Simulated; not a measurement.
**W(NMe)2(OMe)2 (C₄H₁₂N₂O₂W): the relaxed shape and its frontier levels**

What does W(NMe)2(OMe)2 (C₄H₁₂N₂O₂W) look like as a singlet, and where do its frontier electrons sit?

Program: an electronic-structure code, Gaussian basis. Level of theory: RKS PBE0-D4/def2-TZVP. These are calculated values, not measurements.

Levels to be run: relaxation at r2SCAN-D4/def2-SVP; a single point at PBE0-D4/def2-TZVP.

2 further runs of the same task are left out: 2 set aside as unsound or not needed.

**1. Starting geometry**

21 atoms, charge 0, spin multiplicity 1.

Atoms are counted from 1 here; the program's logs count them from 0.

Bond lengths: W1–N2 1.782 Å, W1–N7 1.804 Å, W1–O12 1.978 Å, W1–C13 2.445 Å, W1–O17 1.968 Å, N2–C3 1.417 Å, C3–H4 1.097 Å, C3–H5 1.099 Å, C3–H6 1.100 Å, N7–C8 1.421 Å, C8–H9 1.102 Å, C8–H10 1.098 Å, C8–H11 1.098 Å, O12–C13 1.387 Å, C13–H14 1.145 Å, C13–H15 1.105 Å, C13–H16 1.107 Å, O17–C18 1.398 Å and more. Angles: N2–W1–N7 108.9°, N2–W1–O12 107.2°, N2–W1–C13 138.4°, N2–W1–O17 103.1°, N7–W1–O12 109.8°, N7–W1–C13 102.5°, N7–W1–O17 107.8°, O12–W1–C13 34.5°, O12–W1–O17 119.5°, C13–W1–O17 92.2°, W1–N2–C3 170.5°, N2–C3–H4 110.5°, N2–C3–H5 111.2°, N2–C3–H6 110.8°, H4–C3–H5 107.6°, H4–C3–H6 108.1°, H5–C3–H6 108.4°, W1–N7–C8 158.7° and more.

Coordinates:

```mol
C4H12N2O2W
  3D, bonds by distance, orders not assigned

 21 21  0  0  0  0  0  0  0  0999 V2000
   -0.4060    0.4260   -0.1401 W   0  0
   -0.1953    0.2717    1.6228 N   0  0
    0.2012    0.1661    2.9788 C   0  0
    0.2327    1.1572    3.4491 H   0  0
   -0.5031   -0.4527    3.5524 H   0  0
    1.2022   -0.2822    3.0595 H   0  0
    1.2138    0.6380   -0.9060 N   0  0
    2.6265    0.7513   -1.0056 C   0  0
    3.1014    0.5240   -0.0373 H   0  0
    3.0266    0.0563   -1.7561 H   0  0
    2.9197    1.7672   -1.3028 H   0  0
   -1.5144    2.0327   -0.4578 O   0  0
   -1.8890    1.5712   -1.7107 C   0  0
   -1.3221    0.6076   -1.9581 H   0  0
   -1.6385    2.3145   -2.4894 H   0  0
   -2.9769    1.3715   -1.7488 H   0  0
   -1.0924   -1.3420   -0.6646 O   0  0
   -0.8028   -2.6322   -0.2098 C   0  0
    0.1510   -2.9795   -0.6389 H   0  0
   -1.6028   -3.3178   -0.5276 H   0  0
   -0.7315   -2.6490    0.8910 H   0  0
  1  2  8  0
  1  7  8  0
  1 12  8  0
  1 13  8  0
  1 17  8  0
  2  3  8  0
  3  4  8  0
  3  5  8  0
  3  6  8  0
  7  8  8  0
  8  9  8  0
  8 10  8  0
  8 11  8  0
 12 13  8  0
 13 14  8  0
 13 15  8  0
 13 16  8  0
 17 18  8  0
 18 19  8  0
 18 20  8  0
 18 21  8  0
M  END
```

Formally the metal is d0. W takes a core potential in the def2 sets. No spin-orbit coupling is included.

The start is a GFN2-xTB geometry.

**2. Optimising with r2SCAN-D4/def2-SVP**

Input file in.yaml:

```yaml
crystal:
  periodic: [false, false, false]
  atoms:
    - {symbol: W, position_ang: [-0.406000, 0.426030, -0.140150]}
    - {symbol: N, position_ang: [-0.195250, 0.271700, 1.622820]}
    - {symbol: C, position_ang: [0.201190, 0.166130, 2.978810]}
    - {symbol: H, position_ang: [0.232660, 1.157190, 3.449140]}
    - {symbol: H, position_ang: [-0.503150, -0.452690, 3.552440]}
    - {symbol: H, position_ang: [1.202180, -0.282160, 3.059530]}
    - {symbol: N, position_ang: [1.213760, 0.637970, -0.906030]}
    - {symbol: C, position_ang: [2.626450, 0.751270, -1.005570]}
    - {symbol: H, position_ang: [3.101390, 0.523990, -0.037280]}
    - {symbol: H, position_ang: [3.026560, 0.056300, -1.756130]}
    - {symbol: H, position_ang: [2.919670, 1.767210, -1.302750]}
    - {symbol: O, position_ang: [-1.514350, 2.032730, -0.457840]}
    - {symbol: C, position_ang: [-1.888980, 1.571240, -1.710690]}
    - {symbol: H, position_ang: [-1.322110, 0.607610, -1.958140]}
    - {symbol: H, position_ang: [-1.638510, 2.314460, -2.489410]}
    - {symbol: H, position_ang: [-2.976910, 1.371510, -1.748760]}
    - {symbol: O, position_ang: [-1.092400, -1.342020, -0.664640]}
    - {symbol: C, position_ang: [-0.802840, -2.632230, -0.209800]}
    - {symbol: H, position_ang: [0.150960, -2.979470, -0.638910]}
    - {symbol: H, position_ang: [-1.602770, -3.317790, -0.527650]}
    - {symbol: H, position_ang: [-0.731530, -2.648960, 0.890990]}
basis:
  gaussian: {orbitals: def2-SVP}
hamiltonian: {xc: r2scan, dispersion: d4}
scf: {lower_state_search: "off"}
output: {orbitals: {seedname: orbitals}}
relax: {f_tol: 0.02, max_steps: 100}
```

Run with:

```sh
$ dft run in.yaml --threads 4 --pin off --events-out ev --progress --plain --max-ram 8704MiB
```

Output:

```text
Functional definition: r2SCAN
  name "r2SCAN"
  cite "Furness, Kaplan, Ning, Perdew & Sun, J. Phys. Chem. Lett. 11, 8208 (2020) doi:10.1021/acs.jpclett.0c02405"
  cite "Furness, Kaplan, Ning, Perdew & Sun, J. Phys. Chem. Lett. 11, 9248 (2020) doi:10.1021/acs.jpclett.0c03077"
  parent r2scan
  parameter k0 = 0.174
  parameter k1 = 0.065
  parameter a1 = 4.9479
  exchange = r2scan_x(k0 = k0, k1 = k1, a1 = a1)
  correlation = r2scan_c
these checks for a lower state are left out or cut short: stability, starts, cluster_reference, orbital_swaps, neighbouring_geometries, increment
2265 factors; their error is unknown
mean field evaluation 1: about -13204.0766 eV, gradient 1.1e2 eV
mean field evaluation 2: about -12998.3930 eV, gradient 2.9e2 eV
mean field evaluation 4: about -13229.3877 eV, gradient 3.6e1 eV
mean field evaluation 8: about -13231.9829 eV, gradient 1.6e0 eV
mean field evaluation 16: about -13231.8997 eV, gradient 7.1e-3 eV
mean field evaluation 32: about -13231.8997 eV, gradient 1.2e-6 eV
mean field -13231.89971686 eV, -486.2633456909 hartree, gradient 1.2e-6 eV, S^2 0.000000; 0 other end points of the search recorded, 0 dependent functions left out
the calculation of the forces begins
reference -13231.89973894 eV, -486.2633465024 hartree; 40, 40 occupied and 164, 164 virtual orbitals, 2265 factors
relax step   1: F+E_penalty+E_count = -13232.04908412 eV  Δ(F+E_penalty+E_count) = +0.000e0 eV  max|allowed force component| = 1.625e0 eV/Å  Δτ_max = 0.0000 Å  (27 SCF iters, accepted)
these checks for a lower state are left out or cut short: stability, starts, cluster_reference, orbital_swaps, neighbouring_geometries, increment
2265 factors; their error is unknown
mean field -13232.21615720 eV, -486.2749746588 hartree, gradient 1.6e-6 eV, S^2 0.000000; 0 other end points of the search recorded, 0 dependent functions left out
the calculation of the forces begins
reference -13232.21617920 eV, -486.2749754672 hartree; 40, 40 occupied and 164, 164 virtual orbitals, 2265 factors
relax step   2: F+E_penalty+E_count = -13232.36598069 eV  Δ(F+E_penalty+E_count) = -3.169e-1 eV  max|allowed force component| = 5.123e-1 eV/Å  Δτ_max = 0.1948 Å  (29 SCF iters, accepted)
these checks for a lower state are left out or cut short: stability, starts, cluster_reference, orbital_swaps, neighbouring_geometries, increment
2265 factors; their error is unknown
mean field -13232.32161730 eV, -486.2788502460 hartree, gradient 1.9e-6 eV, S^2 0.000000; 0 other end points of the search recorded, 0 dependent functions left out
the calculation of the forces begins
reference -13232.32163923 eV, -486.2788510519 hartree; 40, 40 occupied and 164, 164 virtual orbitals, 2265 factors
relax step   3: F+E_penalty+E_count = -13232.47029243 eV  Δ(F+E_penalty+E_count) = -1.043e-1 eV  max|allowed force component| = 5.057e-1 eV/Å  Δτ_max = 0.1919 Å  (28 SCF iters, accepted)
[... from here on, the SCF cycles and remarks between the steps are left out ...]
relax step   4: F+E_penalty+E_count = -13232.54621206 eV  Δ(F+E_penalty+E_count) = -7.592e-2 eV  max|allowed force component| = 8.541e-1 eV/Å  Δτ_max = 0.1918 Å  (28 SCF iters, accepted)
relax step   5: F+E_penalty+E_count = -13232.61635725 eV  Δ(F+E_penalty+E_count) = -7.015e-2 eV  max|allowed force component| = 1.192e0 eV/Å  Δτ_max = 0.2000 Å  (28 SCF iters, accepted)
relax step   6: F+E_penalty+E_count = -13232.65809740 eV  Δ(F+E_penalty+E_count) = -4.174e-2 eV  max|allowed force component| = 4.850e-1 eV/Å  Δτ_max = 0.2000 Å  (29 SCF iters, accepted)
relax step   7: F+E_penalty+E_count = -13232.67568320 eV  Δ(F+E_penalty+E_count) = -1.759e-2 eV  max|allowed force component| = 6.822e-1 eV/Å  Δτ_max = 0.1965 Å  (29 SCF iters, accepted)
relax step   8: F+E_penalty+E_count = -13232.69356694 eV  Δ(F+E_penalty+E_count) = -1.788e-2 eV  max|allowed force component| = 3.313e-1 eV/Å  Δτ_max = 0.0590 Å  (24 SCF iters, accepted)
relax step   9: F+E_penalty+E_count = -13232.69143707 eV  Δ(F+E_penalty+E_count) = +2.130e-3 eV  max|allowed force component| = 5.556e-1 eV/Å  Δτ_max = 0.1890 Å  (28 SCF iters, rejected (line search))
relax step  10: F+E_penalty+E_count = -13232.70596588 eV  Δ(F+E_penalty+E_count) = -1.240e-2 eV  max|allowed force component| = 8.955e-2 eV/Å  Δτ_max = 0.0945 Å  (23 SCF iters, accepted)
relax step  11: F+E_penalty+E_count = -13232.71200795 eV  Δ(F+E_penalty+E_count) = -6.042e-3 eV  max|allowed force component| = 1.548e-1 eV/Å  Δτ_max = 0.1000 Å  (23 SCF iters, accepted)
relax step  12: F+E_penalty+E_count = -13232.71493288 eV  Δ(F+E_penalty+E_count) = -2.925e-3 eV  max|allowed force component| = 2.895e-1 eV/Å  Δτ_max = 0.1460 Å  (23 SCF iters, accepted)
relax step  13: F+E_penalty+E_count = -13232.72093962 eV  Δ(F+E_penalty+E_count) = -6.007e-3 eV  max|allowed force component| = 9.707e-2 eV/Å  Δτ_max = 0.0263 Å  (23 SCF iters, accepted)
relax step  14: F+E_penalty+E_count = -13232.72479034 eV  Δ(F+E_penalty+E_count) = -3.851e-3 eV  max|allowed force component| = 1.121e-1 eV/Å  Δτ_max = 0.0835 Å  (22 SCF iters, accepted)
relax step  15: F+E_penalty+E_count = -13232.72725423 eV  Δ(F+E_penalty+E_count) = -2.464e-3 eV  max|allowed force component| = 1.318e-1 eV/Å  Δτ_max = 0.1215 Å  (22 SCF iters, accepted)
relax step  16: F+E_penalty+E_count = -13232.72949873 eV  Δ(F+E_penalty+E_count) = -2.245e-3 eV  max|allowed force component| = 7.395e-2 eV/Å  Δτ_max = 0.0280 Å  (23 SCF iters, accepted)
relax step  17: F+E_penalty+E_count = -13232.73208538 eV  Δ(F+E_penalty+E_count) = -2.587e-3 eV  max|allowed force component| = 1.167e-1 eV/Å  Δτ_max = 0.1197 Å  (22 SCF iters, accepted)
relax step  18: F+E_penalty+E_count = -13232.73362413 eV  Δ(F+E_penalty+E_count) = -1.539e-3 eV  max|allowed force component| = 1.685e-1 eV/Å  Δτ_max = 0.1040 Å  (22 SCF iters, accepted)
relax step  19: F+E_penalty+E_count = -13232.73602898 eV  Δ(F+E_penalty+E_count) = -2.405e-3 eV  max|allowed force component| = 1.009e-1 eV/Å  Δτ_max = 0.0550 Å  (23 SCF iters, accepted)
relax step  20: F+E_penalty+E_count = -13232.73851432 eV  Δ(F+E_penalty+E_count) = -2.485e-3 eV  max|allowed force component| = 9.567e-2 eV/Å  Δτ_max = 0.1054 Å  (22 SCF iters, accepted)
relax step  21: F+E_penalty+E_count = -13232.73813940 eV  Δ(F+E_penalty+E_count) = +3.749e-4 eV  max|allowed force component| = 2.550e-1 eV/Å  Δτ_max = 0.1444 Å  (22 SCF iters, rejected (line search))
relax step  22: F+E_penalty+E_count = -13232.73726417 eV  Δ(F+E_penalty+E_count) = +1.250e-3 eV  max|allowed force component| = 3.867e-1 eV/Å  Δτ_max = 0.0722 Å  (23 SCF iters, rejected (line search))
relax step  23: F+E_penalty+E_count = -13232.73993445 eV  Δ(F+E_penalty+E_count) = -1.420e-3 eV  max|allowed force component| = 3.317e-2 eV/Å  Δτ_max = 0.0358 Å  (23 SCF iters, accepted)
relax step  24: F+E_penalty+E_count = -13232.74186160 eV  Δ(F+E_penalty+E_count) = -1.927e-3 eV  max|allowed force component| = 7.061e-2 eV/Å  Δτ_max = 0.0976 Å  (22 SCF iters, accepted)
relax step  25: F+E_penalty+E_count = -13232.73929064 eV  Δ(F+E_penalty+E_count) = +2.571e-3 eV  max|allowed force component| = 3.028e-1 eV/Å  Δτ_max = 0.1465 Å  (22 SCF iters, rejected (line search))
relax step  26: F+E_penalty+E_count = -13232.74288587 eV  Δ(F+E_penalty+E_count) = -1.024e-3 eV  max|allowed force component| = 1.275e-1 eV/Å  Δτ_max = 0.0732 Å  (23 SCF iters, accepted)
relax step  27: F+E_penalty+E_count = -13232.74462153 eV  Δ(F+E_penalty+E_count) = -1.736e-3 eV  max|allowed force component| = 6.868e-2 eV/Å  Δτ_max = 0.0732 Å  (23 SCF iters, accepted)
relax step  28: F+E_penalty+E_count = -13232.74460294 eV  Δ(F+E_penalty+E_count) = +1.859e-5 eV  max|allowed force component| = 1.515e-1 eV/Å  Δτ_max = 0.1100 Å  (22 SCF iters, rejected (line search))
relax step  29: F+E_penalty+E_count = -13232.74120384 eV  Δ(F+E_penalty+E_count) = +3.418e-3 eV  max|allowed force component| = 3.864e-1 eV/Å  Δτ_max = 0.0550 Å  (23 SCF iters, rejected (line search))
relax step  30: F+E_penalty+E_count = -13232.74530633 eV  Δ(F+E_penalty+E_count) = -6.848e-4 eV  max|allowed force component| = 8.047e-3 eV/Å  Δτ_max = 0.0265 Å  (24 SCF iters, accepted)
relax step  31: F+E_penalty+E_count = -13232.74602151 eV  Δ(F+E_penalty+E_count) = -7.152e-4 eV  max|allowed force component| = 3.234e-2 eV/Å  Δτ_max = 0.0558 Å  (23 SCF iters, accepted)
relax step  32: F+E_penalty+E_count = -13232.74645473 eV  Δ(F+E_penalty+E_count) = -4.332e-4 eV  max|allowed force component| = 8.034e-2 eV/Å  Δτ_max = 0.0823 Å  (22 SCF iters, accepted)
relax step  33: F+E_penalty+E_count = -13232.74691345 eV  Δ(F+E_penalty+E_count) = -4.587e-4 eV  max|allowed force component| = 4.899e-2 eV/Å  Δτ_max = 0.0182 Å  (24 SCF iters, accepted)
relax step  34: F+E_penalty+E_count = -13232.74721888 eV  Δ(F+E_penalty+E_count) = -3.054e-4 eV  max|allowed force component| = 1.325e-2 eV/Å  Δτ_max = 0.0382 Å  (23 SCF iters, accepted)
relax step  35: F+E_penalty+E_count = -13232.74735855 eV  Δ(F+E_penalty+E_count) = -1.397e-4 eV  max|allowed force component| = 1.674e-2 eV/Å  Δτ_max = 0.0450 Å  (23 SCF iters, accepted)
these checks for a lower state are left out or cut short: stability, starts, cluster_reference, orbital_swaps, neighbouring_geometries, increment
2265 factors; their error is unknown
mean field -13232.60331655 eV, -486.2892025026 hartree, gradient 2.2e-6 eV, S^2 0.000000; 0 other end points of the search recorded, 0 dependent functions left out
the calculation of the forces begins
reference -13232.60333789 eV, -486.2892032867 hartree; 40, 40 occupied and 164, 164 virtual orbitals, 2265 factors
relax step  36: F+E_penalty+E_count = -13232.74740070 eV  Δ(F+E_penalty+E_count) = -4.216e-5 eV  max|allowed force component| = 1.067e-2 eV/Å  Δτ_max = 0.0233 Å  (24 SCF iters, accepted)
Total energy: -13232.74742204 eV, -486.2944982816 hartree
Atom 0 at    -0.413667    -0.159724    -0.247993 Å, force     0.010671    -0.002461     0.004428 eV/Å
Atom 1 at    -0.292813     0.052923     1.502427 Å, force    -0.005503     0.000498    -0.001758 eV/Å
Atom 2 at     0.184351     0.426025     2.787107 Å, force     0.001060    -0.000181     0.000176 eV/Å
Atom 3 at    -0.436834     1.227588     3.228009 Å, force     0.000065    -0.000100    -0.000069 eV/Å
Atom 4 at     0.149979    -0.432252     3.482752 Å, force     0.000229    -0.000002    -0.000417 eV/Å
Atom 5 at     1.229640     0.787746     2.757910 Å, force     0.000170    -0.000063    -0.000450 eV/Å
Atom 6 at     1.132965     0.278075    -0.983518 Å, force    -0.002336     0.000992     0.001005 eV/Å
Atom 7 at     2.500627     0.631557    -1.133387 Å, force    -0.002195    -0.001144    -0.001203 eV/Å
Atom 8 at     2.985693     0.852478    -0.163744 Å, force    -0.000003    -0.000015     0.000342 eV/Å
Atom 9 at     3.073376    -0.180093    -1.619104 Å, force     0.000037    -0.000301     0.000444 eV/Å
Atom 10 at     2.606068     1.529654    -1.769044 Å, force     0.000097    -0.000123     0.000058 eV/Å
Atom 11 at    -1.742702     1.013019    -0.944704 Å, force     0.001278     0.007915    -0.006492 eV/Å
Atom 12 at    -1.806501     2.222374    -1.649150 Å, force    -0.002665    -0.003667     0.004460 eV/Å
Atom 13 at    -0.920897     2.364072    -2.295942 Å, force    -0.004905    -0.000062     0.003476 eV/Å
Atom 14 at    -1.872850     3.077190    -0.951644 Å, force     0.001061    -0.004487    -0.005485 eV/Å
Atom 15 at    -2.708822     2.226429    -2.284654 Å, force     0.003603     0.001910     0.002243 eV/Å
Atom 16 at    -0.786172    -1.995935    -0.589267 Å, force    -0.000475    -0.000739     0.000013 eV/Å
Atom 17 at    -0.729308    -3.222375     0.084673 Å, force    -0.000315     0.001809    -0.000864 eV/Å
Atom 18 at     0.253215    -3.705606    -0.065003 Å, force     0.000155     0.000205     0.000101 eV/Å
Atom 19 at    -1.507300    -3.894614    -0.316058 Å, force    -0.000153    -0.000232    -0.000023 eV/Å
Atom 20 at    -0.898027    -3.098511     1.170312 Å, force     0.000124     0.000248     0.000015 eV/Å
Dipole moment:     0.244703     0.094513     0.146691 e Å
Checks for a lower state left out: stability, starts, cluster_reference, orbital_swaps, neighbouring_geometries, increment
```

Run time: 2.9 min. Hardware: 4 threads of Arm Neoverse V2, shared host.

Step by step: (not every step is listed) (the energy doesn't fall at every step)

| step | energy from step 1 (eV) | largest force component (eV/Å) |
| --- | --- | --- |
| 1 | 0.0000 | 1.6247 |
| 2 | -0.3169 | 0.5123 |
| 3 | -0.4212 | 0.5057 |
| 4 | -0.4971 | 0.8541 |
| 5 | -0.5673 | 1.1924 |
| 6 | -0.6090 | 0.4850 |
| 7 | -0.6266 | 0.6822 |
| 8 | -0.6445 | 0.3313 |
| 9 | -0.6424 | 0.5556 |
| 11 | -0.6629 | 0.1548 |
| 13 | -0.6719 | 0.0971 |
| 15 | -0.6782 | 0.1318 |
| 17 | -0.6830 | 0.1167 |
| 19 | -0.6869 | 0.1009 |
| 21 | -0.6891 | 0.2550 |
| 23 | -0.6908 | 0.0332 |
| 25 | -0.6902 | 0.3028 |
| 27 | -0.6955 | 0.0687 |
| 29 | -0.6921 | 0.3864 |
| 31 | -0.6969 | 0.0323 |
| 32 | -0.6974 | 0.0803 |
| 33 | -0.6978 | 0.0490 |
| 34 | -0.6981 | 0.0133 |
| 35 | -0.6983 | 0.0167 |
| 36 | -0.6983 | 0.0107 |

The force was under the threshold of 0.02 eV/Å already at step 30, but the program went on to step 36.

Close pairs (by a distance rule), those that changed most:

| bond | before (Å) | after (Å) | change (Å) |
| --- | --- | --- | --- |
| W1–H14 | 2.044 | 3.290 | +1.246 |
| W1–C13 | 2.445 | 3.095 | +0.650 |
| W1–O12 | 1.978 | 1.904 | -0.073 |
| W1–O17 | 1.968 | 1.904 | -0.063 |
| C13–H14 | 1.145 | 1.106 | -0.039 |
| W1–N7 | 1.804 | 1.768 | -0.037 |
| W1–N2 | 1.782 | 1.767 | -0.015 |
| O12–C13 | 1.387 | 1.401 | +0.014 |

Contacts that opened: W1–C13 2.44 to 3.09 Å.

Bonds by kind at the end (by distance):

| bond | count | shortest (Å) | longest (Å) |
| --- | --- | --- | --- |
| C–O | 2 | 1.401 | 1.401 |
| O–W | 2 | 1.904 | 1.904 |
| N–W | 2 | 1.767 | 1.768 |
| C–N | 2 | 1.420 | 1.421 |
| C–H | 12 | 1.104 | 1.106 |

**3. Single point, PBE0-D4/def2-TZVP**

start.molden holds the orbitals of an earlier run on this state, given as this run's starting guess.

Input file in.yaml:

```yaml
crystal:
  periodic: [false, false, false]
  atoms:
    - {symbol: W, position_ang: [-0.413667, -0.159724, -0.247993]}
    - {symbol: N, position_ang: [-0.292813, 0.052923, 1.502427]}
    - {symbol: C, position_ang: [0.184351, 0.426025, 2.787107]}
    - {symbol: H, position_ang: [-0.436834, 1.227588, 3.228009]}
    - {symbol: H, position_ang: [0.149979, -0.432252, 3.482752]}
    - {symbol: H, position_ang: [1.229640, 0.787746, 2.757910]}
    - {symbol: N, position_ang: [1.132965, 0.278075, -0.983518]}
    - {symbol: C, position_ang: [2.500627, 0.631557, -1.133387]}
    - {symbol: H, position_ang: [2.985693, 0.852478, -0.163744]}
    - {symbol: H, position_ang: [3.073376, -0.180093, -1.619104]}
    - {symbol: H, position_ang: [2.606068, 1.529654, -1.769044]}
    - {symbol: O, position_ang: [-1.742702, 1.013019, -0.944704]}
    - {symbol: C, position_ang: [-1.806501, 2.222374, -1.649150]}
    - {symbol: H, position_ang: [-0.920897, 2.364072, -2.295942]}
    - {symbol: H, position_ang: [-1.872850, 3.077190, -0.951644]}
    - {symbol: H, position_ang: [-2.708822, 2.226429, -2.284654]}
    - {symbol: O, position_ang: [-0.786172, -1.995935, -0.589267]}
    - {symbol: C, position_ang: [-0.729308, -3.222375, 0.084673]}
    - {symbol: H, position_ang: [0.253215, -3.705606, -0.065003]}
    - {symbol: H, position_ang: [-1.507300, -3.894614, -0.316058]}
    - {symbol: H, position_ang: [-0.898027, -3.098511, 1.170312]}
basis:
  gaussian: {orbitals: def2-TZVP, initial_orbitals: start.molden}
hamiltonian: {xc: pbe0, dispersion: d4}
scf: {omitted_lower_state_checks: [starts]}
output: {orbitals: {seedname: orbitals}}
```

Same command.

Output:

```text
Functional definition: PBE0
  name "PBE0"
  cite "Adamo & Barone, J. Chem. Phys. 110, 6158 (1999) doi:10.1063/1.478522"
  cite "Perdew, Burke & Ernzerhof, Phys. Rev. Lett. 77, 3865 (1996) doi:10.1103/PhysRevLett.77.3865"
  parent pbe
  parameter a = 0.25
  parameter kappa = 0.804
  parameter beta = 0.06672455060314922
  exchange = (1 - a)*pbe_x(kappa = kappa, mu = beta*pi^2/3) + a*exact_x
  correlation = pbe_c(beta = beta)
these checks for a lower state are left out or cut short: starts
2260 factors; their error is unknown
mean field evaluation 1: about -13231.6685 eV, gradient 1.9e2 eV
mean field evaluation 2: about -13237.6370 eV, gradient 5.9e0 eV
mean field evaluation 4: about -13237.7382 eV, gradient 5.5e-1 eV
mean field evaluation 8: about -13237.7387 eV, gradient 1.5e-5 eV
mean field -13237.73865701 eV, -486.4779227835 hartree, gradient 1.5e-5 eV, S^2 0.000000; 0 other end points of the search recorded, 0 dependent functions left out
reference -13237.73870689 eV, -486.4779246167 hartree; 40, 40 occupied and 320, 320 virtual orbitals, 2260 factors
Total energy: -13238.18180852 eV, -486.4942083012 hartree
Checks for a lower state left out: starts
```

Wall time 11 s (4 threads of Arm Neoverse V2, shared host); peak memory 1.6 GiB.

Report: HOMO -6.42 eV, LUMO -0.33 eV.

Mulliken charges, from this run's orbitals:

W1 1.15; N2 -0.44; C3 -0.25; H4 0.13; H5 0.13; H6 0.13; N7 -0.44; C8 -0.25; H9 0.12; H10 0.13; H11 0.13; O12 -0.47; C13 -0.18; H14 0.12; H15 0.12; H16 0.13; O17 -0.47; C18 -0.18; H19 0.12; H20 0.13; H21 0.12

Largest Mayer bond orders: W1–N2 2.08; W1–N7 2.08; W1–O12 1.01; W1–O17 1.01; O12–C13 0.97; C13–H14 0.97; O17–C18 0.97; C18–H21 0.97; C13–H15 0.97; C18–H19 0.97.

**4. What came out**

| quantity | value |
| --- | --- |
| point group | C2 |
| near neighbours of the metal | N 1.77, N 1.77, O 1.90, O 1.90 Å |
| HOMO, LUMO at PBE0-D4/def2-TZVP | -6.42, -0.33 eV |
| charge on the metal (Mulliken, PBE0-D4/def2-TZVP) | +1.15 e |
| dipole at r2SCAN-D4/def2-SVP | 1.44 D |

In words: The metal has 4 near neighbours by the distance rule, from 1.77 to 1.90 Å. The Mulliken charge of the metal, +1.15 e, depends on the basis and isn't its oxidation state. No usable vibrations, so a minimum isn't proven. Whether this spin is the lowest isn't tested here. The point group is read from a loosely relaxed geometry; soft torsions can leave it below the true symmetry.
